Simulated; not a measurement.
# CrRe3: the cost of one run

Program: an electronic-structure code. These are calculated values, not measurements.

2 further runs of the same task are left out: 1 for a known fault of the program, 1 set aside as unsound or not needed.

### Step 1. The starting structure

The structure is cubic, space group Pm-3m (No. 221). Conventional cell: a = 3.864 Å, b = 3.864 Å, c = 3.864 Å, α = 90.00°, β = 90.00°, γ = 90.00°. Cr (site symmetry m-3m) is surrounded by 12 Re at 2.73 Å. Around Re (site symmetry 4/mmm) lie 4 Cr at 2.73 Å and 8 Re at 2.73 Å.

Structure file:

```
Cr Re
1.0
     3.86355    0.00000    0.00000
     0.00000    3.86355    0.00000
     0.00000    0.00000    3.86355
Cr Re
1 3
Cartesian
  0.0000 0.0000 0.0000
  0.0000 1.9318 1.9318
  1.9318 0.0000 1.9318
  1.9318 1.9318 0.0000
```

The structure comes from the Materials Project (structure only).

### Step 2. Another functional, on a distorted cell: r2SCAN

The change: strain xx, yy, zz, yz, xz, xy = +3.6, +3.6, +3.6, +0.0, +0.0, +0.0 %.

The input, input.yaml:

```yaml
crystal:
  lattice:
    - [4.0034857086, 0.0, 0.0]
    - [0.0, 4.0034857086, 0.0]
    - [0.0, 0.0, 4.0034857086]
  atoms:
    - { symbol: Cr, position: [0.0, 0.0, 0.0], spin: 3.0 }
    - { symbol: Re, position: [0.0, 0.5, 0.5] }
    - { symbol: Re, position: [0.5, 0.0, 0.5] }
    - { symbol: Re, position: [0.5, 0.5, 0.0] }
basis:
  ecutwfc: 500
kpoints:
  mp_grid: { grid: [12, 12, 12] }
hamiltonian:
  xc: r2scan
scf:
  occupations: { method: gaussian, width: 0.1 }
output:
  forces: true
  stress: true
  eigenvalues: true
  populations: true
magnetization:
  spin_polarized: true
```

Run with:

```console
$ dft run input.yaml --threads 1 --pin off --max-ram 2560MiB --backend cpu --events-out ev --progress --plain --runs-dir out
```

Q: Estimate wall time and peak memory on 1 thread of an x86-64 CPU, shared host.

About 1.8 min, with a peak of 1.6 GiB.
